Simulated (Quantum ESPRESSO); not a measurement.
# Ge2W under changes of volume

One of the cells (15.049 Å³/atom); the others are scaled copies at fixed shape and fractional positions:

```
CELL_PARAMETERS angstrom
-1.66000 1.66000 4.09600
1.66000 -1.66000 4.09600
1.66000 1.66000 -4.09600
ATOMIC_POSITIONS crystal
W 0.00000 0.00000 0.00000
Ge 0.66670 0.66670 0.00000
Ge 0.33330 0.33330 0.00000
```

* Program: Quantum ESPRESSO 7.5
* Functional: PBE
* Potentials or basis: SSSP 1.3 efficiency PBE
* Cutoff: 748 eV
* Density cutoff: 5987 eV
* k mesh: 11 × 11 × 11
* Occupations: fermi-dirac, width 0.05 eV
* Spin: no spin polarisation

```csv
volume (Å³/atom),energy over the lowest point (meV/atom),pressure (GPa),largest force (eV/Å)
14.146,65.11,18.2,0.485
14.447,35.93,13.0,0.520
14.748,15.98,8.4,0.551
15.049,4.30,4.2,0.579
15.350,0.00,0.5,0.605
15.651,?,?,?
15.952,10.50,-5.8,0.651
```

Q: What does the run at 15.651 Å³/atom give?

A: Energy over the lowest point 2.30 meV/atom; pressure -2.9 GPa; largest force 0.629 eV/Å.

Worked out: A Birch-Murnaghan fit of order 3 (a polynomial in V^(-2/3)) to the other rows has its minimum at 15.39 Å³/atom with B0 = V·E''(V) = 177 GPa and B' = 4.7 at fixed shape and positions, which overstates the stiffness. It gives 2.30 meV/atom at 15.651 Å³/atom, against the run's 2.30, and -dE/dV = -2.9 GPa, against -2.9.

Energies are extrapolated to zero smearing.

Caveats: the cell's inner coordinates are idealised or old, which leaves forces on the atoms.

Cost: 7 timed runs behind this (PBE single point; inputs of 3 atoms) needed 94 s to 1.8 min of wall time each (median 1.8 min), on 2 MPI ranks of Arm Neoverse V2. Launch command: `OMP_NUM_THREADS=1 mpirun -n 2 pw.x -nk 2 -in pw.in > pw.out`. The hosts were shared with other jobs.
